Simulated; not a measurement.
# GaH2O (doublet): PBE, r2SCAN, PBE0, B3LYP, wB97M-V, B2PLYP, RPA-PBE over vertical spin and charge gaps, cc-pVDZ, part 2 of 3

Gaussian basis; cc-pVDZ, all electrons in the functionals, frozen cores in the correlation of double hybrids and RPA.

## Step 15: B3LYP, charge 0, quartet

in.yaml reads:

```yaml
crystal:
  periodic: [false, false, false]
  atoms:
    - {symbol: O, position_ang: [0.000000, 0.000000, 1.482333]}
    - {symbol: Ga, position_ang: [0.000000, 0.000000, -0.312174]}
    - {symbol: H, position_ang: [0.000000, -1.411154, -0.967676]}
    - {symbol: H, position_ang: [0.000000, 1.411154, -0.967676]}
basis:
  gaussian: {orbitals: cc-pVDZ}
magnetization: {spin_polarized: true, initial_magnetization: 3}
hamiltonian: {xc: {name: B3LYP}}
```

The run is started by

```bash
$ dft run in.yaml --threads 1 --pin off --events-out ev --progress --plain --max-ram 4096MiB --backend cpu
```

The program printed, shortened:

```text
Functional definition: B3LYP
  name "B3LYP"
  cite "Stephens, Devlin, Chabalowski & Frisch, J. Phys. Chem. 98, 11623 (1994) doi:10.1021/j100096a001"
  cite "Becke, Phys. Rev. A 38, 3098 (1988) doi:10.1103/PhysRevA.38.3098"
  cite "Lee, Yang & Parr, Phys. Rev. B 37, 785 (1988) doi:10.1103/PhysRevB.37.785"
  cite "Vosko, Wilk & Nusair, Can. J. Phys. 58, 1200 (1980) doi:10.1139/p80-159"
[...]
535 factors; integrals over basis functions are off by at most 7.4e-4 eV
[...]
mean field -54451.18030573 eV, -2001.0439678999 hartree, gradient 1.5e-5 eV, S^2 3.760133; 3 other end points of the search recorded, 0 dependent functions left out
reference -54451.18052758 eV, -2001.0439760526 hartree; 22, 19 occupied and 29, 32 virtual orbitals, 535 factors
Total energy: -54451.18052758 eV, -2001.0439760526 hartree
```

Wall time 2 s (1 thread of AMD EPYC 7R13, shared host).

From the report: ⟨S²⟩ of the determinant 3.760 (pure quartet: 3.75).

From charge 0, doublet: +4.961 eV.

## Step 16: B3LYP, charge 1, singlet

Edit in.yaml of step 15 so:

```diff
@@ -9,3 +9,4 @@
   gaussian: {orbitals: cc-pVDZ}
-magnetization: {spin_polarized: true, initial_magnetization: 3}
+total_charge: 1
+magnetization: {spin_polarized: true, initial_magnetization: 0}
 hamiltonian: {xc: {name: B3LYP}}
```

The command is unchanged.

The program printed, shortened:

```text
Functional definition: B3LYP
  name "B3LYP"
  cite "Stephens, Devlin, Chabalowski & Frisch, J. Phys. Chem. 98, 11623 (1994) doi:10.1021/j100096a001"
  cite "Becke, Phys. Rev. A 38, 3098 (1988) doi:10.1103/PhysRevA.38.3098"
  cite "Lee, Yang & Parr, Phys. Rev. B 37, 785 (1988) doi:10.1103/PhysRevB.37.785"
  cite "Vosko, Wilk & Nusair, Can. J. Phys. 58, 1200 (1980) doi:10.1139/p80-159"
[...]
535 factors; integrals over basis functions are off by at most 7.4e-4 eV
[...]
mean field -54444.85983221 eV, -2000.8116947822 hartree, gradient 2.2e-6 eV, S^2 0.961776; 8 other end points of the search recorded, 0 dependent functions left out
reference -54444.86003031 eV, -2000.8117020624 hartree; 20, 20 occupied and 31, 31 virtual orbitals, 535 factors
Total energy: -54444.86003031 eV, -2000.8117020624 hartree
```

It took 9 s on 1 thread of AMD EPYC 7R13, shared host.

From the report: ⟨S²⟩ of the determinant 0.962 (pure singlet: 0.00). The determinant is far from a pure spin state, so its energy mixes those of several spin states (harmless only where they are near-degenerate, as at dissociation).

From charge 0, doublet: +11.281 eV.

## Step 17: B3LYP, charge 1, triplet

Edit in.yaml of step 16 so:

```diff
@@ -10,3 +10,3 @@
 total_charge: 1
-magnetization: {spin_polarized: true, initial_magnetization: 0}
+magnetization: {spin_polarized: true, initial_magnetization: 2}
 hamiltonian: {xc: {name: B3LYP}}
```

Launched as before.

The program printed, shortened:

```text
Functional definition: B3LYP
  name "B3LYP"
  cite "Stephens, Devlin, Chabalowski & Frisch, J. Phys. Chem. 98, 11623 (1994) doi:10.1021/j100096a001"
  cite "Becke, Phys. Rev. A 38, 3098 (1988) doi:10.1103/PhysRevA.38.3098"
  cite "Lee, Yang & Parr, Phys. Rev. B 37, 785 (1988) doi:10.1103/PhysRevB.37.785"
  cite "Vosko, Wilk & Nusair, Can. J. Phys. 58, 1200 (1980) doi:10.1139/p80-159"
[...]
535 factors; integrals over basis functions are off by at most 7.4e-4 eV
[...]
mean field -54445.22830544 eV, -2000.8252359236 hartree, gradient 1.8e-5 eV, S^2 2.013350; 5 other end points of the search recorded, 0 dependent functions left out
reference -54445.22850447 eV, -2000.8252432378 hartree; 21, 19 occupied and 30, 32 virtual orbitals, 535 factors
Total energy: -54445.22850447 eV, -2000.8252432378 hartree
```

Run time: 3.7 s. Hardware: 1 thread of AMD EPYC 7R13, shared host.

From the report: ⟨S²⟩ of the determinant 2.013 (pure triplet: 2.00).

From charge 0, doublet: +10.913 eV.

## Step 18: wB97M-V, charge 0, doublet

Edit in.yaml of step 17 so:

```diff
@@ -9,4 +9,4 @@
   gaussian: {orbitals: cc-pVDZ}
-total_charge: 1
-magnetization: {spin_polarized: true, initial_magnetization: 2}
-hamiltonian: {xc: {name: B3LYP}}
+magnetization: {spin_polarized: true, initial_magnetization: 1}
+hamiltonian: {xc: {name: wB97M-V}}
+output: {orbitals: {seedname: orbitals}}
```

Same command.

The program printed, shortened:

```text
Functional definition: wB97M-V
  name "wB97M-V"
  cite "Mardirossian & Head-Gordon, J. Chem. Phys. 144, 214110 (2016) doi:10.1063/1.4952647"
  cite "Becke, J. Chem. Phys. 107, 8554 (1997) doi:10.1063/1.475007"
  cite "Vydrov & Van Voorhis, J. Chem. Phys. 133, 244103 (2010) doi:10.1063/1.3521275"
  # Of w^i u^j: cxij and so on, Table III.
[...]
  gx(w, u) = 1 - cx + cx01*u + cx10*w
[...]
535 factors; integrals over basis functions are off by at most 7.4e-4 eV
146 factors; integrals over basis functions are off by at most 4.7e-6 eV
[...]
mean field -54451.06585682 eV, -2001.0397619800 hartree, gradient 5.5e-6 eV, S^2 0.755246; 2 other end points of the search recorded, 0 dependent functions left out
reference -54451.06589948 eV, -2001.0397635477 hartree; 21, 20 occupied and 30, 31 virtual orbitals, 535 factors
Total energy: -54451.06589948 eV, -2001.0397635477 hartree
```

Run time: 7.5 s. Hardware: 1 thread of AMD EPYC 7R13, shared host; peak memory 0.25 GiB.

From the report: ⟨S²⟩ of the determinant 0.755 (pure doublet: 0.75).

## Step 19: wB97M-V, charge 0, quartet

Edit in.yaml of step 18 so:

```diff
@@ -9,4 +9,4 @@
   gaussian: {orbitals: cc-pVDZ}
-magnetization: {spin_polarized: true, initial_magnetization: 1}
+magnetization: {spin_polarized: true, initial_magnetization: 3}
 hamiltonian: {xc: {name: wB97M-V}}
-output: {orbitals: {seedname: orbitals}}
+output: {forces: true, orbitals: {seedname: orbitals}}
```

Same command.

The program printed:

```text
Functional definition: wB97M-V
  name "wB97M-V"
  cite "Mardirossian & Head-Gordon, J. Chem. Phys. 144, 214110 (2016) doi:10.1063/1.4952647"
  cite "Becke, J. Chem. Phys. 107, 8554 (1997) doi:10.1063/1.475007"
  cite "Vydrov & Van Voorhis, J. Chem. Phys. 133, 244103 (2010) doi:10.1063/1.3521275"
  # Of w^i u^j: cxij and so on, Table III.
  parameter omega = 0.3/bohr
  parameter cx = 0.15
  parameter cx01 = 1.007
  parameter cx10 = 0.259
  parameter css00 = 0.443
  parameter css04 = -1.437
  parameter css10 = -4.535
  parameter css20 = -3.390
  parameter css43 = 4.278
  parameter cos00 = 1.000
  parameter cos10 = 1.358
  parameter cos20 = 2.924
  parameter cos21 = -8.812
  parameter cos60 = -1.390
  parameter cos61 = 9.142
  parameter b = 6.0
  parameter c = 0.01
  gx(w, u) = 1 - cx + cx01*u + cx10*w
  gss(w, u) = css00 + css04*u^4 + css10*w + css20*w^2 + css43*w^4*u^3
  gos(w, u) = cos00 + cos10*w + (cos20 + cos21*u)*w^2 + (cos60 + cos61*u)*w^6
  exchange = spin_sum(e_x_unif_sr(omega)*gx(b97_w, b97_u_x)) + cx*exact_x_sr(omega) + exact_x_lr(omega)
  correlation = spin_sum(e_c_pw_mod_same_spin*gss(b97_w, b97_u_same))
      + integral(e_c_pw_mod_opposite_spin*gos(b97_w_opposite, b97_u_opposite)) + vv10(b, c)
535 factors; integrals over basis functions are off by at most 7.4e-4 eV
146 factors; integrals over basis functions are off by at most 4.7e-6 eV
mean field evaluation 1: about -54445.3130 eV, gradient 9.1e0 eV
mean field evaluation 2: about -54445.4792 eV, gradient 8.9e0 eV
mean field evaluation 4: about -54445.8105 eV, gradient 4.6e-1 eV
mean field evaluation 8: about -54445.8297 eV, gradient 6.7e-2 eV
mean field evaluation 16: about -54445.8299 eV, gradient 6.8e-5 eV
mean field evaluation 32: about -54445.6914 eV, gradient 2.1e0 eV
mean field -54445.82987921 eV, -2000.8473433520 hartree, gradient 4.4e-6 eV, S^2 3.762556; 3 other end points of the search recorded, 0 dependent functions left out
the calculation of the forces begins
reference -54445.82991907 eV, -2000.8473448169 hartree; 22, 19 occupied and 29, 32 virtual orbitals, 535 factors
Total energy: -54445.82991907 eV, -2000.8473448169 hartree
Atom 0 at     0.000000     0.000000     1.482333 Å, force     0.000000     0.000000     2.920606 eV/Å
Atom 1 at     0.000000     0.000000    -0.312174 Å, force     0.000000    -0.000000    -2.970390 eV/Å
Atom 2 at     0.000000    -1.411154    -0.967676 Å, force    -0.000000    -0.104595     0.024892 eV/Å
Atom 3 at     0.000000     1.411154    -0.967676 Å, force     0.000000     0.104595     0.024892 eV/Å
Dipole moment:    -0.000000    -0.000000     0.055322 e Å
```

Run time: 8.5 s. Hardware: 1 thread of AMD EPYC 7R13, shared host; peak memory 0.25 GiB.

From the report: ⟨S²⟩ of the determinant 3.763 (pure quartet: 3.75).

From charge 0, doublet: +5.236 eV.

## Step 20: wB97M-V, charge 1, singlet

Edit in.yaml of step 19 so:

```diff
@@ -9,4 +9,5 @@
   gaussian: {orbitals: cc-pVDZ}
-magnetization: {spin_polarized: true, initial_magnetization: 3}
+total_charge: 1
+magnetization: {spin_polarized: true, initial_magnetization: 0}
 hamiltonian: {xc: {name: wB97M-V}}
-output: {forces: true, orbitals: {seedname: orbitals}}
+output: {orbitals: {seedname: orbitals}}
```

Same command.

The program printed, shortened:

```text
Functional definition: wB97M-V
  name "wB97M-V"
  cite "Mardirossian & Head-Gordon, J. Chem. Phys. 144, 214110 (2016) doi:10.1063/1.4952647"
  cite "Becke, J. Chem. Phys. 107, 8554 (1997) doi:10.1063/1.475007"
  cite "Vydrov & Van Voorhis, J. Chem. Phys. 133, 244103 (2010) doi:10.1063/1.3521275"
  # Of w^i u^j: cxij and so on, Table III.
[...]
  gx(w, u) = 1 - cx + cx01*u + cx10*w
[...]
535 factors; integrals over basis functions are off by at most 7.4e-4 eV
146 factors; integrals over basis functions are off by at most 4.7e-6 eV
[...]
mean field -54439.55090282 eV, -2000.6165952257 hartree, gradient 5.4e-6 eV, S^2 0.968898; 10 other end points of the search recorded, 0 dependent functions left out
reference -54439.55094434 eV, -2000.6165967516 hartree; 20, 20 occupied and 31, 31 virtual orbitals, 535 factors
Total energy: -54439.55094434 eV, -2000.6165967516 hartree
```

It took 28 s on 1 thread of AMD EPYC 7R13, shared host; peak memory 0.26 GiB.

From the report: ⟨S²⟩ of the determinant 0.969 (pure singlet: 0.00). The determinant is far from a pure spin state, so its energy mixes those of several spin states (harmless only where they are near-degenerate, as at dissociation).

From charge 0, doublet: +11.515 eV.

## Step 21: wB97M-V, charge 1, triplet

Edit in.yaml of step 20 so:

```diff
@@ -10,4 +10,4 @@
 total_charge: 1
-magnetization: {spin_polarized: true, initial_magnetization: 0}
+magnetization: {spin_polarized: true, initial_magnetization: 2}
 hamiltonian: {xc: {name: wB97M-V}}
-output: {orbitals: {seedname: orbitals}}
+output: {forces: true, orbitals: {seedname: orbitals}}
```

The command is unchanged.

The program printed:

```text
Functional definition: wB97M-V
  name "wB97M-V"
  cite "Mardirossian & Head-Gordon, J. Chem. Phys. 144, 214110 (2016) doi:10.1063/1.4952647"
  cite "Becke, J. Chem. Phys. 107, 8554 (1997) doi:10.1063/1.475007"
  cite "Vydrov & Van Voorhis, J. Chem. Phys. 133, 244103 (2010) doi:10.1063/1.3521275"
  # Of w^i u^j: cxij and so on, Table III.
  parameter omega = 0.3/bohr
  parameter cx = 0.15
  parameter cx01 = 1.007
  parameter cx10 = 0.259
  parameter css00 = 0.443
  parameter css04 = -1.437
  parameter css10 = -4.535
  parameter css20 = -3.390
  parameter css43 = 4.278
  parameter cos00 = 1.000
  parameter cos10 = 1.358
  parameter cos20 = 2.924
  parameter cos21 = -8.812
  parameter cos60 = -1.390
  parameter cos61 = 9.142
  parameter b = 6.0
  parameter c = 0.01
  gx(w, u) = 1 - cx + cx01*u + cx10*w
  gss(w, u) = css00 + css04*u^4 + css10*w + css20*w^2 + css43*w^4*u^3
  gos(w, u) = cos00 + cos10*w + (cos20 + cos21*u)*w^2 + (cos60 + cos61*u)*w^6
  exchange = spin_sum(e_x_unif_sr(omega)*gx(b97_w, b97_u_x)) + cx*exact_x_sr(omega) + exact_x_lr(omega)
  correlation = spin_sum(e_c_pw_mod_same_spin*gss(b97_w, b97_u_same))
      + integral(e_c_pw_mod_opposite_spin*gos(b97_w_opposite, b97_u_opposite)) + vv10(b, c)
535 factors; integrals over basis functions are off by at most 7.4e-4 eV
146 factors; integrals over basis functions are off by at most 4.7e-6 eV
mean field evaluation 1: about -54411.7036 eV, gradient 7.2e1 eV
mean field evaluation 2: about -54236.6620 eV, gradient 1.3e2 eV
mean field evaluation 4: about -54438.1697 eV, gradient 5.3e0 eV
mean field evaluation 8: about -54439.3503 eV, gradient 3.8e-1 eV
mean field evaluation 16: about -54439.3722 eV, gradient 5.1e-3 eV
mean field evaluation 32: about -54440.0394 eV, gradient 4.3e-1 eV
mean field -54440.05403915 eV, -2000.6350851448 hartree, gradient 1.2e-5 eV, S^2 2.014391; 4 other end points of the search recorded, 0 dependent functions left out
the calculation of the forces begins
reference -54440.05408046 eV, -2000.6350866629 hartree; 21, 19 occupied and 30, 32 virtual orbitals, 535 factors
Total energy: -54440.05408046 eV, -2000.6350866629 hartree
Atom 0 at     0.000000     0.000000     1.482333 Å, force     0.000000     0.000000     2.674509 eV/Å
Atom 1 at     0.000000     0.000000    -0.312174 Å, force     0.000000    -0.000000    -2.907501 eV/Å
Atom 2 at     0.000000    -1.411154    -0.967676 Å, force    -0.000000    -0.191401     0.116496 eV/Å
Atom 3 at     0.000000     1.411154    -0.967676 Å, force     0.000000     0.191401     0.116496 eV/Å
Dipole moment:    -0.000000    -0.000000    -0.162440 e Å
```

Run time: 16 s. Hardware: 1 thread of AMD EPYC 7R13, shared host; peak memory 0.25 GiB.

From the report: ⟨S²⟩ of the determinant 2.014 (pure triplet: 2.00).

From charge 0, doublet: +11.012 eV.

## Step 22: B2PLYP, charge 0, doublet

Edit in.yaml of step 21 so:

```diff
@@ -9,5 +9,4 @@
   gaussian: {orbitals: cc-pVDZ}
-total_charge: 1
-magnetization: {spin_polarized: true, initial_magnetization: 2}
-hamiltonian: {xc: {name: wB97M-V}}
-output: {forces: true, orbitals: {seedname: orbitals}}
+magnetization: {spin_polarized: true, initial_magnetization: 1}
+hamiltonian: {xc: {name: B2PLYP}}
+correlation: {electrons: outside_noble_gas}
```

Launched as before.

The program printed, shortened:

```text
Functional definition: B2PLYP
  name "B2PLYP"
  cite "Grimme, J. Chem. Phys. 124, 034108 (2006) doi:10.1063/1.2148954"
  cite "Becke, Phys. Rev. A 38, 3098 (1988) doi:10.1103/PhysRevA.38.3098"
  cite "Lee, Yang & Parr, Phys. Rev. B 37, 785 (1988) doi:10.1103/PhysRevB.37.785"
[...]
535 factors; integrals over basis functions are off by at most 7.4e-4 eV
[...]
mean field -54439.61984042 eV, -2000.6191286356 hartree, gradient 3.5e-6 eV, S^2 0.756189; 5 other end points of the search recorded, 0 dependent functions left out
15 core orbitals not correlated, not the lowest: weight in the atoms' cores, before any rotation towards them, 0.686 or more for the frozen orbitals, at most 0.315 for the correlated occupied ones
reference -54439.61996924 eV, -2000.6191333699 hartree; 6, 5 occupied and 30, 31 virtual orbitals, 535 factors
second order -7.10759235 eV of doubles, -0.00000000 eV of singles
Total energy: -54441.53901918 eV, -2000.6896571542 hartree
```

Wall time 3.4 s (1 thread of AMD EPYC 7R13, shared host).

From the report: ⟨S²⟩ of the determinant 0.756 (pure doublet: 0.75).

## Step 23: B2PLYP, charge 0, quartet

Edit in.yaml of step 22 so:

```diff
@@ -9,3 +9,3 @@
   gaussian: {orbitals: cc-pVDZ}
-magnetization: {spin_polarized: true, initial_magnetization: 1}
+magnetization: {spin_polarized: true, initial_magnetization: 3}
 hamiltonian: {xc: {name: B2PLYP}}
```

Same command.

The program printed, shortened:

```text
Functional definition: B2PLYP
  name "B2PLYP"
  cite "Grimme, J. Chem. Phys. 124, 034108 (2006) doi:10.1063/1.2148954"
  cite "Becke, Phys. Rev. A 38, 3098 (1988) doi:10.1103/PhysRevA.38.3098"
  cite "Lee, Yang & Parr, Phys. Rev. B 37, 785 (1988) doi:10.1103/PhysRevB.37.785"
[...]
535 factors; integrals over basis functions are off by at most 7.4e-4 eV
[...]
mean field -54434.49789017 eV, -2000.4309004357 hartree, gradient 8.2e-6 eV, S^2 3.767704; 6 other end points of the search recorded, 0 dependent functions left out
15 core orbitals not correlated, not the lowest: weight in the atoms' cores, before any rotation towards them, 0.752 or more for the frozen orbitals, at most 0.245 for the correlated occupied ones
reference -54434.49803008 eV, -2000.4309055776 hartree; 7, 4 occupied and 29, 32 virtual orbitals, 535 factors
second order -6.62900998 eV of doubles, -0.00000000 eV of singles
Total energy: -54436.28786278 eV, -2000.4966807160 hartree
```

Wall time 3 s (1 thread of AMD EPYC 7R13, shared host).

From the report: ⟨S²⟩ of the determinant 3.768 (pure quartet: 3.75).

From charge 0, doublet: +5.251 eV.

## Step 24: B2PLYP, charge 1, singlet

Edit in.yaml of step 23 so:

```diff
@@ -9,3 +9,4 @@
   gaussian: {orbitals: cc-pVDZ}
-magnetization: {spin_polarized: true, initial_magnetization: 3}
+total_charge: 1
+magnetization: {spin_polarized: true, initial_magnetization: 0}
 hamiltonian: {xc: {name: B2PLYP}}
```

The command is unchanged.

The program printed, shortened:

```text
Functional definition: B2PLYP
  name "B2PLYP"
  cite "Grimme, J. Chem. Phys. 124, 034108 (2006) doi:10.1063/1.2148954"
  cite "Becke, Phys. Rev. A 38, 3098 (1988) doi:10.1103/PhysRevA.38.3098"
  cite "Lee, Yang & Parr, Phys. Rev. B 37, 785 (1988) doi:10.1103/PhysRevB.37.785"
[...]
535 factors; integrals over basis functions are off by at most 7.4e-4 eV
[...]
mean field -54428.34914805 eV, -2000.2049383307 hartree, gradient 2.1e-8 eV, S^2 1.027918; 10 other end points of the search recorded, 0 dependent functions left out
15 core orbitals not correlated, not the lowest: weight in the atoms' cores, before any rotation towards them, 0.723 or more for the frozen orbitals, at most 0.275 for the correlated occupied ones
reference -54428.34927431 eV, -2000.2049429708 hartree; 5, 5 occupied and 31, 31 virtual orbitals, 535 factors
second order -6.62349816 eV of doubles, -0.00000000 eV of singles
Total energy: -54430.13761882 eV, -2000.2706634191 hartree
```

It took 15 s on 1 thread of AMD EPYC 7R13, shared host.

From the report: ⟨S²⟩ of the determinant 1.028 (pure singlet: 0.00). The determinant is far from a pure spin state, so its energy mixes those of several spin states (harmless only where they are near-degenerate, as at dissociation).

From charge 0, doublet: +11.401 eV.

## Step 25: B2PLYP, charge 1, triplet

Edit in.yaml of step 24 so:

```diff
@@ -10,3 +10,3 @@
 total_charge: 1
-magnetization: {spin_polarized: true, initial_magnetization: 0}
+magnetization: {spin_polarized: true, initial_magnetization: 2}
 hamiltonian: {xc: {name: B2PLYP}}
```

Same command.

The program printed, shortened:

```text
Functional definition: B2PLYP
  name "B2PLYP"
  cite "Grimme, J. Chem. Phys. 124, 034108 (2006) doi:10.1063/1.2148954"
  cite "Becke, Phys. Rev. A 38, 3098 (1988) doi:10.1103/PhysRevA.38.3098"
  cite "Lee, Yang & Parr, Phys. Rev. B 37, 785 (1988) doi:10.1103/PhysRevB.37.785"
[...]
535 factors; integrals over basis functions are off by at most 7.4e-4 eV
[...]
mean field -54428.94850123 eV, -2000.2269641538 hartree, gradient 7.5e-7 eV, S^2 2.019113; 7 other end points of the search recorded, 0 dependent functions left out
15 core orbitals not correlated, not the lowest: weight in the atoms' cores, before any rotation towards them, 0.616 or more for the frozen orbitals, at most 0.386 for the correlated occupied ones
reference -54428.94862778 eV, -2000.2269688045 hartree; 6, 4 occupied and 30, 32 virtual orbitals, 535 factors
second order -5.97071155 eV of doubles, -0.00000000 eV of singles
Total energy: -54430.56071990 eV, -2000.2862120971 hartree
```

Wall time 5.5 s (1 thread of AMD EPYC 7R13, shared host).

From the report: ⟨S²⟩ of the determinant 2.019 (pure triplet: 2.00).

From charge 0, doublet: +10.978 eV.

## Step 26: RPA-PBE, charge 0, doublet

Edit in.yaml of step 25 so:

```diff
@@ -9,5 +9,4 @@
   gaussian: {orbitals: cc-pVDZ}
-total_charge: 1
-magnetization: {spin_polarized: true, initial_magnetization: 2}
-hamiltonian: {xc: {name: B2PLYP}}
-correlation: {electrons: outside_noble_gas}
+magnetization: {spin_polarized: true, initial_magnetization: 1}
+hamiltonian: {xc: {name: PBE}}
+correlation: {method: rpa, electrons: outside_noble_gas}
```

Same command.

The program printed, shortened:

```text
Functional definition: PBE
  name "PBE"
  cite "Perdew, Burke & Ernzerhof, Phys. Rev. Lett. 77, 3865 (1996) doi:10.1103/PhysRevLett.77.3865"
  parent pbe
[...]
535 factors; integrals over basis functions are off by at most 7.4e-4 eV
[...]
mean field -54444.43957508 eV, -2000.7962506177 hartree, gradient 1.5e-6 eV, S^2 0.755039; 5 other end points of the search recorded, 0 dependent functions left out
15 core orbitals not correlated, not the lowest: weight in the atoms' cores, before any rotation towards them, 0.661 or more for the frozen orbitals, at most 0.336 for the correlated occupied ones
reference -54399.63711172 eV, -1999.1497904573 hartree; 6, 5 occupied and 30, 31 virtual orbitals, 535 factors
Total energy: -54410.56390764 eV, -1999.5513428007 hartree
```

Run time: 3.6 s. Hardware: 1 thread of AMD EPYC 7R13, shared host.

From the report: ⟨S²⟩ of the determinant 0.755 (pure doublet: 0.75).

## Step 27: RPA-PBE, charge 0, quartet

Edit in.yaml of step 26 so:

```diff
@@ -9,3 +9,3 @@
   gaussian: {orbitals: cc-pVDZ}
-magnetization: {spin_polarized: true, initial_magnetization: 1}
+magnetization: {spin_polarized: true, initial_magnetization: 3}
 hamiltonian: {xc: {name: PBE}}
```

Same command.

The program printed, shortened:

```text
Functional definition: PBE
  name "PBE"
  cite "Perdew, Burke & Ernzerhof, Phys. Rev. Lett. 77, 3865 (1996) doi:10.1103/PhysRevLett.77.3865"
  parent pbe
[...]
535 factors; integrals over basis functions are off by at most 7.4e-4 eV
[...]
mean field -54439.73226293 eV, -2000.6232600868 hartree, gradient 1.4e-6 eV, S^2 3.754568; 15 other end points of the search recorded, 0 dependent functions left out
15 core orbitals not correlated, not the lowest: weight in the atoms' cores, before any rotation towards them, 0.847 or more for the frozen orbitals, at most 0.154 for the correlated occupied ones
reference -54394.74165359 eV, -1998.9698856892 hartree; 7, 4 occupied and 29, 32 virtual orbitals, 535 factors
Total energy: -54405.81612796 eV, -1999.3768651158 hartree
```

It took 9 s on 1 thread of AMD EPYC 7R13, shared host.

From the report: ⟨S²⟩ of the determinant 3.755 (pure quartet: 3.75).

From charge 0, doublet: +4.748 eV.

(Continued in part 3 of 3.)
